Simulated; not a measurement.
# C₃H₇NSi: a spread of methods and bases

How do the results and run time of C₃H₇NSi respond when the settings are drawn wide?

Computed with an electronic-structure code, Gaussian basis. Level: the settings change from run to run.

## 1. The geometry

The structure was relaxed beforehand with PBE0-D4 in a triple-zeta def2 set.

SMILES `NC#CC[SiH3]`, 12 atoms, charge 0, spin multiplicity 1.

Atoms are counted from 1 here; the program's logs count them from 0.

Bond lengths: N1–C2 1.347 Å, N1–H6 1.009 Å, N1–H7 1.009 Å, C2–C3 1.205 Å, C3–C4 1.446 Å, C4–Si5 1.888 Å, C4–H8 1.096 Å, C4–H9 1.096 Å, Si5–H10 1.485 Å, Si5–H11 1.489 Å, Si5–H12 1.485 Å. Angles: C2–N1–H6 115.0°, C2–N1–H7 115.0°, H6–N1–H7 111.9°, N1–C2–C3 177.0°, C2–C3–C4 177.1°, C3–C4–Si5 109.8°, C3–C4–H8 111.9°, C3–C4–H9 111.7°, Si5–C4–H8 108.1°, Si5–C4–H9 108.1°, H8–C4–H9 107.1°, C4–Si5–H10 110.0°, C4–Si5–H11 109.7°, C4–Si5–H12 109.9°, H10–Si5–H11 109.0°, H10–Si5–H12 109.3°, H11–Si5–H12 108.9°.

## 2. r2SCAN50/6-31G*

Set apart from the defaults: D4 dispersion, high accuracy.

Contents of in.yaml:

```yaml
crystal:
  periodic: [false, false, false]
  atoms:
    - {symbol: N, position_ang: [1.300472, 2.614707, -0.463783]}
    - {symbol: C, position_ang: [0.943767, 1.379078, -0.063874]}
    - {symbol: C, position_ang: [0.669046, 0.250010, 0.254760]}
    - {symbol: C, position_ang: [0.278946, -1.100676, 0.594592]}
    - {symbol: Si, position_ang: [-1.361154, -1.521955, -0.241195]}
    - {symbol: H, position_ang: [0.537337, 3.204827, -0.759519]}
    - {symbol: H, position_ang: [1.932380, 3.098544, 0.156509]}
    - {symbol: H, position_ang: [0.152734, -1.229615, 1.675581]}
    - {symbol: H, position_ang: [1.025318, -1.833369, 0.266872]}
    - {symbol: H, position_ang: [-1.220926, -1.422272, -1.716126]}
    - {symbol: H, position_ang: [-1.763009, -2.910952, 0.114554]}
    - {symbol: H, position_ang: [-2.417910, -0.583427, 0.215828]}
basis:
  gaussian: {orbitals: "6-31G*"}
hamiltonian: {xc: {name: r2SCAN50}, dispersion: d4}
accuracy: high
```

On the command line:

```console
> dft run in.yaml --threads 4 --pin off --events-out ev --progress --plain --max-ram 10444MiB
```

The program printed:

```text
Functional definition: r2SCAN50
  name "r2SCAN50"
  cite "Bursch, Neugebauer, Ehlert & Grimme, J. Chem. Phys. 156, 134105 (2022) doi:10.1063/5.0086040"
  cite "Furness, Kaplan, Ning, Perdew & Sun, J. Phys. Chem. Lett. 11, 8208 (2020) doi:10.1021/acs.jpclett.0c02405"
  cite "Furness, Kaplan, Ning, Perdew & Sun, J. Phys. Chem. Lett. 11, 9248 (2020) doi:10.1021/acs.jpclett.0c03077"
  parent r2scan
  parameter a = 0.5
  parameter k0 = 0.174
  parameter k1 = 0.065
  parameter a1 = 4.9479
  exchange = (1 - a)*r2scan_x(k0 = k0, k1 = k1, a1 = a1) + a*exact_x
  correlation = r2scan_c
2123 factors; integrals over basis functions are off by at most 7.5e-9 eV
mean field evaluation 1: about -12581.5300 eV, gradient 3.7e1 eV
mean field evaluation 2: about -12583.1985 eV, gradient 2.6e1 eV
mean field evaluation 4: about -12584.7200 eV, gradient 2.6e0 eV
mean field evaluation 8: about -12585.1799 eV, gradient 2.4e-1 eV
mean field evaluation 16: about -12585.1801 eV, gradient 1.2e-4 eV
mean field -12585.18009091 eV, -462.4968377994 hartree, gradient 4.6e-8 eV, S^2 0.000000; 0 other end points of the search recorded, 0 dependent functions left out
reference -12585.18009137 eV, -462.4968378166 hartree; 23, 23 occupied and 70, 70 virtual orbitals, 2123 factors
Total energy: -12585.25519479 eV, -462.4995978164 hartree
```

Wall time 4.3 s (4 threads of AMD EPYC 7B13, shared host).

## 3. wB97/pcseg-2

Set apart from the defaults: charge +1, multiplicity 2, atoms shaken by 0.03 Å, high accuracy.

Contents of in.yaml:

```yaml
crystal:
  periodic: [false, false, false]
  atoms:
    - {symbol: N, position_ang: [1.282008, 2.624027, -0.514773]}
    - {symbol: C, position_ang: [1.007738, 1.366698, -0.093751]}
    - {symbol: C, position_ang: [0.612554, 0.256200, 0.280957]}
    - {symbol: C, position_ang: [0.301511, -1.023596, 0.575393]}
    - {symbol: Si, position_ang: [-1.382635, -1.494336, -0.299467]}
    - {symbol: H, position_ang: [0.601031, 3.236833, -0.758451]}
    - {symbol: H, position_ang: [1.931353, 3.069832, 0.186059]}
    - {symbol: H, position_ang: [0.163682, -1.215427, 1.648427]}
    - {symbol: H, position_ang: [1.030650, -1.841573, 0.286677]}
    - {symbol: H, position_ang: [-1.213685, -1.382810, -1.705514]}
    - {symbol: H, position_ang: [-1.810655, -2.949151, 0.090421]}
    - {symbol: H, position_ang: [-2.435620, -0.615518, 0.216946]}
basis:
  gaussian: {orbitals: pcseg-2}
total_charge: 1
magnetization: {spin_polarized: true, initial_magnetization: 1}
hamiltonian: {xc: {name: wB97}}
accuracy: high
output: {forces: true}
```

Launched as before.

The program printed, shortened:

```text
Functional definition: wB97
  name "wB97"
  cite "Chai & Head-Gordon, J. Chem. Phys. 128, 084106 (2008) doi:10.1063/1.2834918"
  cite "Becke, J. Chem. Phys. 107, 8554 (1997) doi:10.1063/1.475007"
[...]
  # The coefficients of nought are those of the uniform gas.
[...]
      + integral(e_c_pw_opposite_spin*poly(b97_u_opposite, 1, cos1, cos2, cos3, cos4))
4582 factors; integrals over basis functions are off by at most 2.8e-8 eV
823 factors; integrals over basis functions are off by at most 2.9e-9 eV
[...]
mean field -12582.68983914 eV, -462.4053227348 hartree, gradient 7.6e-8 eV, S^2 0.762721; 2 other end points of the search recorded, 0 dependent functions left out
[...]
reference -12582.68983772 eV, -462.4053226827 hartree; 23, 22 occupied and 229, 230 virtual orbitals, 4582 factors
Total energy: -12582.68983772 eV, -462.4053226827 hartree
[...]
Atom 2 at     0.612554     0.256200     0.280957 Å, force     1.807863     2.217025    -0.884853 eV/Å
Atom 3 at     0.301511    -1.023596     0.575393 Å, force    -1.445136    -4.274234     0.402760 eV/Å
Atom 4 at    -1.382635    -1.494336    -0.299467 Å, force    -0.819010    -1.818522     1.531875 eV/Å
Atom 5 at     0.601031     3.236833    -0.758451 Å, force    -2.955671     1.870317    -1.627487 eV/Å
Atom 6 at     1.931353     3.069832     0.186059 Å, force    -0.313973    -0.394581    -1.510198 eV/Å
Atom 7 at     0.163682    -1.215427     1.648427 Å, force     0.057802     0.338503     0.062791 eV/Å
Atom 8 at     1.030650    -1.841573     0.286677 Å, force    -0.254248     1.270196     0.045618 eV/Å
Atom 9 at    -1.213685    -1.382810    -1.705514 Å, force     0.280514     0.215559    -1.101036 eV/Å
Atom 10 at    -1.810655    -2.949151     0.090421 Å, force     0.693245     1.276365    -0.301747 eV/Å
Atom 11 at    -2.435620    -0.615518     0.216946 Å, force     0.035385     0.358203     0.033034 eV/Å
Dipole moment:     0.593177     0.951370     0.182360 e Å
```

Wall time 65 s (4 threads of AMD EPYC 7B13, shared host); peak memory 2.6 GiB.

Largest force 7.025 eV/Å, ⟨S²⟩ 0.763.

## 4. wB97X-V/6-31G*

Options: unrestricted orbitals, density fitting with def2-universal-jkfit, high accuracy.

Contents of in.yaml:

```yaml
crystal:
  periodic: [false, false, false]
  atoms:
    - {symbol: N, position_ang: [1.300472, 2.614707, -0.463783]}
    - {symbol: C, position_ang: [0.943767, 1.379078, -0.063874]}
    - {symbol: C, position_ang: [0.669046, 0.250010, 0.254760]}
    - {symbol: C, position_ang: [0.278946, -1.100676, 0.594592]}
    - {symbol: Si, position_ang: [-1.361154, -1.521955, -0.241195]}
    - {symbol: H, position_ang: [0.537337, 3.204827, -0.759519]}
    - {symbol: H, position_ang: [1.932380, 3.098544, 0.156509]}
    - {symbol: H, position_ang: [0.152734, -1.229615, 1.675581]}
    - {symbol: H, position_ang: [1.025318, -1.833369, 0.266872]}
    - {symbol: H, position_ang: [-1.220926, -1.422272, -1.716126]}
    - {symbol: H, position_ang: [-1.763009, -2.910952, 0.114554]}
    - {symbol: H, position_ang: [-2.417910, -0.583427, 0.215828]}
basis:
  gaussian: {orbitals: "6-31G*", fitting: {mean_field: def2-universal-jkfit}}
magnetization: {spin_polarized: true, initial_magnetization: 0}
hamiltonian: {xc: {name: wB97X-V}}
accuracy: high
```

The command is unchanged.

The program printed, shortened:

```text
Functional definition: wB97X-V
  name "wB97X-V"
  cite "Mardirossian & Head-Gordon, Phys. Chem. Chem. Phys. 16, 9904 (2014) doi:10.1039/C3CP54374A"
  cite "Becke, J. Chem. Phys. 107, 8554 (1997) doi:10.1063/1.475007"
  cite "Vydrov & Van Voorhis, J. Chem. Phys. 133, 244103 (2010) doi:10.1063/1.3521275"
[...]
      + integral(e_c_pw_opposite_spin*poly(b97_u_opposite, cos0, cos1)) + vv10(b, c)
556 factors; integrals over basis functions are off by at most 9.0e-2 eV
556 factors; integrals over basis functions are off by at most 2.3e-8 eV
[...]
mean field -12587.20680241 eV, -462.5713180733 hartree, gradient 5.3e-8 eV, S^2 0.000000; 0 other end points of the search recorded, 0 dependent functions left out
reference -12587.20680223 eV, -462.5713180669 hartree; 23, 23 occupied and 70, 70 virtual orbitals, 556 factors
Total energy: -12587.20680223 eV, -462.5713180669 hartree
```

It took 13 s on 4 threads of AMD EPYC 7B13, shared host; peak memory 0.7 GiB.

⟨S²⟩ 0.000.

## 5. BHLYP/6-31G*

Options: multiplicity 3, finite nuclei.

in.yaml, as its differences from that of step 4:

```diff
@@ -16,5 +16,4 @@
 basis:
-  gaussian: {orbitals: "6-31G*", fitting: {mean_field: def2-universal-jkfit}}
-magnetization: {spin_polarized: true, initial_magnetization: 0}
-hamiltonian: {xc: {name: wB97X-V}}
-accuracy: high
+  gaussian: {orbitals: "6-31G*", nuclear_model: gaussian}
+magnetization: {spin_polarized: true, initial_magnetization: 2}
+hamiltonian: {xc: {name: BHLYP}}
```

Same command.

The program printed:

```text
Functional definition: BHLYP
  name "BHLYP"
  cite "Becke, J. Chem. Phys. 98, 1372 (1993) doi:10.1063/1.464304"
  cite "Becke, Phys. Rev. A 38, 3098 (1988) doi:10.1103/PhysRevA.38.3098"
  cite "Lee, Yang & Parr, Phys. Rev. B 37, 785 (1988) doi:10.1103/PhysRevB.37.785"
  parameter a = 0.5
  exchange = (1 - a)*b88_x + a*exact_x
  correlation = lyp_c
960 factors; integrals over basis functions are off by at most 7.9e-4 eV
mean field evaluation 1: about -12577.8682 eV, gradient 2.5e1 eV
mean field evaluation 2: about -12579.1838 eV, gradient 2.0e1 eV
mean field evaluation 4: about -12581.3358 eV, gradient 2.0e0 eV
mean field evaluation 8: about -12581.4204 eV, gradient 3.5e-1 eV
mean field evaluation 16: about -12581.4248 eV, gradient 8.4e-3 eV
mean field evaluation 32: about -12581.1271 eV, gradient 3.8e0 eV
mean field -12581.47194040 eV, -462.3605657816 hartree, gradient 1.7e-5 eV, S^2 2.011335; 4 other end points of the search recorded, 0 dependent functions left out
reference -12581.47211356 eV, -462.3605721451 hartree; 24, 22 occupied and 69, 71 virtual orbitals, 960 factors
Total energy: -12581.47211356 eV, -462.3605721451 hartree
```

Wall time 3.8 s (4 threads of AMD EPYC 7B13, shared host).

⟨S²⟩ 2.011.

## 6. r2SCAN0/def2-SVPD

Set apart from the defaults: finite nuclei.

in.yaml, as its differences from that of step 5:

```diff
@@ -16,4 +16,4 @@
 basis:
-  gaussian: {orbitals: "6-31G*", nuclear_model: gaussian}
-magnetization: {spin_polarized: true, initial_magnetization: 2}
-hamiltonian: {xc: {name: BHLYP}}
+  gaussian: {orbitals: def2-SVPD, nuclear_model: gaussian}
+hamiltonian: {xc: {name: r2SCAN0}}
+output: {forces: true}
```

The command is unchanged.

The program printed, shortened:

```text
Functional definition: r2SCAN0
  name "r2SCAN0"
  cite "Bursch, Neugebauer, Ehlert & Grimme, J. Chem. Phys. 156, 134105 (2022) doi:10.1063/5.0086040"
  cite "Furness, Kaplan, Ning, Perdew & Sun, J. Phys. Chem. Lett. 11, 8208 (2020) doi:10.1021/acs.jpclett.0c02405"
  cite "Furness, Kaplan, Ning, Perdew & Sun, J. Phys. Chem. Lett. 11, 9248 (2020) doi:10.1021/acs.jpclett.0c03077"
  parent r2scan
[...]
1375 factors; their error is unknown
[...]
mean field -12580.75417997 eV, -462.3341885724 hartree, gradient 4.6e-5 eV, S^2 0.000000; 0 other end points of the search recorded, 0 dependent functions left out
[...]
reference -12580.75419238 eV, -462.3341890284 hartree; 23, 23 occupied and 137, 137 virtual orbitals, 1375 factors
Total energy: -12580.75419238 eV, -462.3341890284 hartree
Atom 0 at     1.300472     2.614707    -0.463783 Å, force    -0.061826    -0.011563     0.097444 eV/Å
[...]
Atom 2 at     0.669046     0.250010     0.254760 Å, force    -0.092400    -0.487405     0.168635 eV/Å
Atom 3 at     0.278946    -1.100676     0.594592 Å, force    -0.051902     0.012172    -0.035095 eV/Å
Atom 4 at    -1.361154    -1.521955    -0.241195 Å, force    -0.078046    -0.045895    -0.027134 eV/Å
Atom 5 at     0.537337     3.204827    -0.759519 Å, force     0.036059     0.014943    -0.019253 eV/Å
Atom 6 at     1.932380     3.098544     0.156509 Å, force     0.005393     0.014342    -0.040482 eV/Å
Atom 7 at     0.152734    -1.229615     1.675581 Å, force    -0.003285    -0.012643     0.103297 eV/Å
Atom 8 at     1.025318    -1.833369     0.266872 Å, force     0.076826    -0.065630    -0.023543 eV/Å
Atom 9 at    -1.220926    -1.422272    -1.716126 Å, force     0.005442     0.004376    -0.011268 eV/Å
Atom 10 at    -1.763009    -2.910952     0.114554 Å, force     0.000997    -0.006093     0.002352 eV/Å
Atom 11 at    -2.417910    -0.583427     0.215828 Å, force    -0.004981     0.011024     0.004749 eV/Å
Dipole moment:     0.034596     0.279261     0.158638 e Å
```

It took 2.9 s on 4 threads of AMD EPYC 7B13, shared host.

Largest force 0.636 eV/Å, dipole 1.55 D.

## 7. RPBE/def2-mTZVPP

in.yaml, as its differences from that of step 6:

```diff
@@ -16,4 +16,4 @@
 basis:
-  gaussian: {orbitals: def2-SVPD, nuclear_model: gaussian}
-hamiltonian: {xc: {name: r2SCAN0}}
+  gaussian: {orbitals: def2-mTZVPP}
+hamiltonian: {xc: {name: RPBE}}
 output: {forces: true}
```

The command is unchanged.

The program printed, shortened:

```text
Functional definition: RPBE
  name "RPBE"
  cite "Hammer, Hansen & Nørskov, Phys. Rev. B 59, 7413 (1999) doi:10.1103/PhysRevB.59.7413"
  cite "Perdew, Burke & Ernzerhof, Phys. Rev. Lett. 77, 3865 (1996) doi:10.1103/PhysRevLett.77.3865"
[...]
1356 factors; their error is unknown
[...]
mean field -12591.90100234 eV, -462.7438267390 hartree, gradient 1.8e-5 eV, S^2 0.000000; 0 other end points of the search recorded, 0 dependent functions left out
[...]
reference -12591.90104554 eV, -462.7438283267 hartree; 23, 23 occupied and 120, 120 virtual orbitals, 1356 factors
Total energy: -12591.90104554 eV, -462.7438283267 hartree
Atom 0 at     1.300472     2.614707    -0.463783 Å, force     0.276317     0.111174    -0.405799 eV/Å
Atom 1 at     0.943767     1.379078    -0.063874 Å, force     0.177591     0.884854    -0.184354 eV/Å
Atom 2 at     0.669046     0.250010     0.254760 Å, force    -0.216689    -1.103476     0.325869 eV/Å
Atom 3 at     0.278946    -1.100676     0.594592 Å, force     0.122007    -0.021402     0.079842 eV/Å
Atom 4 at    -1.361154    -1.521955    -0.241195 Å, force    -0.275510    -0.097706    -0.126133 eV/Å
Atom 5 at     0.537337     3.204827    -0.759519 Å, force    -0.323816     0.315993    -0.106938 eV/Å
Atom 6 at     1.932380     3.098544     0.156509 Å, force     0.258204     0.270517     0.274884 eV/Å
Atom 7 at     0.152734    -1.229615     1.675581 Å, force    -0.017779    -0.064191     0.314204 eV/Å
Atom 8 at     1.025318    -1.833369     0.266872 Å, force     0.217534    -0.227947    -0.064182 eV/Å
Atom 9 at    -1.220926    -1.422272    -1.716126 Å, force     0.000258     0.006229    -0.194244 eV/Å
Atom 10 at    -1.763009    -2.910952     0.114554 Å, force    -0.067501    -0.185207     0.038042 eV/Å
Atom 11 at    -2.417910    -0.583427     0.215828 Å, force    -0.150616     0.111163     0.048810 eV/Å
Dipole moment:     0.034201     0.286922     0.146090 e Å
```

It took 1.1 s on 4 threads of AMD EPYC 7B13, shared host.

Largest force 1.171 eV/Å, dipole 1.56 D.

## 8. PBE-QIDH/ANO-RCC-VTZP

in.yaml, as its differences from that of step 7:

```diff
@@ -16,4 +16,3 @@
 basis:
-  gaussian: {orbitals: def2-mTZVPP}
-hamiltonian: {xc: {name: RPBE}}
-output: {forces: true}
+  gaussian: {orbitals: ANO-RCC-VTZP}
+hamiltonian: {xc: {name: PBE-QIDH}}
```

The command is unchanged.

The program printed, shortened:

```text
Functional definition: PBE-QIDH
  name "PBE-QIDH"
  cite "Brémond, Sancho-García, Pérez-Jiménez & Adamo, J. Chem. Phys. 141, 031101 (2014) doi:10.1063/1.4890314"
  cite "Perdew, Burke & Ernzerhof, Phys. Rev. Lett. 77, 3865 (1996) doi:10.1103/PhysRevLett.77.3865"
[...]
1455 factors; integrals over basis functions are off by at most 1.3e-3 eV
[...]
mean field -12591.07063091 eV, -462.7133111516 hartree, gradient 9.5e-6 eV, S^2 0.000000; 0 other end points of the search recorded, 0 dependent functions left out
9 core orbitals not correlated: weight in the atoms' cores, before any rotation towards them, 1.000 or more for the frozen orbitals, at most 0.000 for the correlated occupied ones
reference -12591.07064794 eV, -462.7133117777 hartree; 14, 14 occupied and 229, 229 virtual orbitals, 1455 factors
second order -25.24756255 eV of doubles, -0.00000000 eV of singles
Total energy: -12599.48650213 eV, -463.0225887145 hartree
Relativity: scalar
```

Run time: 10 s. Hardware: 4 threads of AMD EPYC 7B13, shared host; peak memory 0.83 GiB.

## 9. wB97X-V/ANO-RCC-VTZP

Set apart from the defaults: multiplicity 3.

in.yaml, as its differences from that of step 8:

```diff
@@ -17,2 +17,3 @@
   gaussian: {orbitals: ANO-RCC-VTZP}
-hamiltonian: {xc: {name: PBE-QIDH}}
+magnetization: {spin_polarized: true, initial_magnetization: 2}
+hamiltonian: {xc: {name: wB97X-V}}
```

The command is unchanged.

The program printed, shortened:

```text
Functional definition: wB97X-V
  name "wB97X-V"
  cite "Mardirossian & Head-Gordon, Phys. Chem. Chem. Phys. 16, 9904 (2014) doi:10.1039/C3CP54374A"
  cite "Becke, J. Chem. Phys. 107, 8554 (1997) doi:10.1063/1.475007"
  cite "Vydrov & Van Voorhis, J. Chem. Phys. 133, 244103 (2010) doi:10.1063/1.3521275"
[...]
      + integral(e_c_pw_opposite_spin*poly(b97_u_opposite, cos0, cos1)) + vv10(b, c)
1617 factors; their error is unknown
468 factors; integrals over basis functions are off by at most 1.0e-5 eV
[...]
mean field -12603.82491710 eV, -463.1820225242 hartree, gradient 1.9e-5 eV, S^2 2.018262; 6 other end points of the search recorded, 0 dependent functions left out
reference -12603.82492093 eV, -463.1820226646 hartree; 24, 22 occupied and 228, 230 virtual orbitals, 1617 factors
Total energy: -12603.82492093 eV, -463.1820226646 hartree
Relativity: scalar
```

Run time: 35 s. Hardware: 4 threads of AMD EPYC 7B13, shared host; peak memory 1.5 GiB.

⟨S²⟩ 2.018.

## 10. PBE-QIDH/cc-pVTZ

This run has charge +1, multiplicity 2, relativity set to scalar.

in.yaml, as its differences from that of step 9:

```diff
@@ -16,4 +16,5 @@
 basis:
-  gaussian: {orbitals: ANO-RCC-VTZP}
-magnetization: {spin_polarized: true, initial_magnetization: 2}
-hamiltonian: {xc: {name: wB97X-V}}
+  gaussian: {orbitals: cc-pVTZ}
+total_charge: 1
+magnetization: {spin_polarized: true, initial_magnetization: 1}
+hamiltonian: {xc: {name: PBE-QIDH}, pseudopotentials: {relativity: scalar}}
```

Launched as before.

The program printed, shortened:

```text
Functional definition: PBE-QIDH
  name "PBE-QIDH"
  cite "Brémond, Sancho-García, Pérez-Jiménez & Adamo, J. Chem. Phys. 141, 031101 (2014) doi:10.1063/1.4890314"
  cite "Perdew, Burke & Ernzerhof, Phys. Rev. Lett. 77, 3865 (1996) doi:10.1103/PhysRevLett.77.3865"
[...]
1428 factors; integrals over basis functions are off by at most 1.3e-3 eV
[...]
mean field -12580.79873879 eV, -462.3358260788 hartree, gradient 7.0e-6 eV, S^2 0.777380; 2 other end points of the search recorded, 0 dependent functions left out
9 core orbitals not correlated: weight in the atoms' cores, before any rotation towards them, 1.000 or more for the frozen orbitals, at most 0.000 for the correlated occupied ones
reference -12580.79875282 eV, -462.3358265943 hartree; 14, 13 occupied and 229, 230 virtual orbitals, 1428 factors
second order -23.64699480 eV of doubles, -0.00000000 eV of singles
Total energy: -12588.68108441 eV, -462.6254969377 hartree
Relativity: scalar
```

Wall time 9 s (4 threads of AMD EPYC 7B13, shared host); peak memory 0.74 GiB.

⟨S²⟩ 0.777.

## 11. The runs in one table

```csv
level,charge,multiplicity,geometry,functions,energy (eV),time
r2SCAN50/6-31G*,0,1,relaxed,93,-12585.255,4.3 s
wB97/pcseg-2,1,2,shaken,252,-12582.690,65 s
wB97X-V/6-31G*,0,1,relaxed,93,-12587.207,13 s
BHLYP/6-31G*,0,3,relaxed,93,-12581.472,3.8 s
r2SCAN0/def2-SVPD,0,1,relaxed,160,-12580.754,2.9 s
RPBE/def2-mTZVPP,0,1,relaxed,143,-12591.901,1.1 s
PBE-QIDH/ANO-RCC-VTZP,0,1,relaxed,252,-12599.487,10 s
wB97X-V/ANO-RCC-VTZP,0,3,relaxed,252,-12603.825,35 s
PBE-QIDH/cc-pVTZ,1,2,relaxed,252,-12588.681,9 s
```

## 12. Outcome

```
                                         quantity                    value
                                             runs                        9
                                         quickest  RPBE/def2-mTZVPP, 1.1 s
                                          slowest       wB97/pcseg-2, 65 s
spread of total energies, same state and geometry                  18.7 eV
                  dipole, same state and geometry           1.55 to 1.56 D
```

What this shows: Run time spans a factor of 59, from RPBE/def2-mTZVPP to wB97/pcseg-2. The jobs differ in tasks and options as well as level. The totals spread over 19 eV; they can't be compared across methods or bases. Some of these runs are scalar-relativistic and others not, which shifts the totals of all-electron atoms past neon by several eV an atom and more; core potentials, where a basis has them, take the core out of the total altogether. At the PBE0-D4/def2-TZVP geometry and in the same state, the sound runs without point charges leave forces up to 1.17 eV/Å (RPBE/def2-mTZVPP).
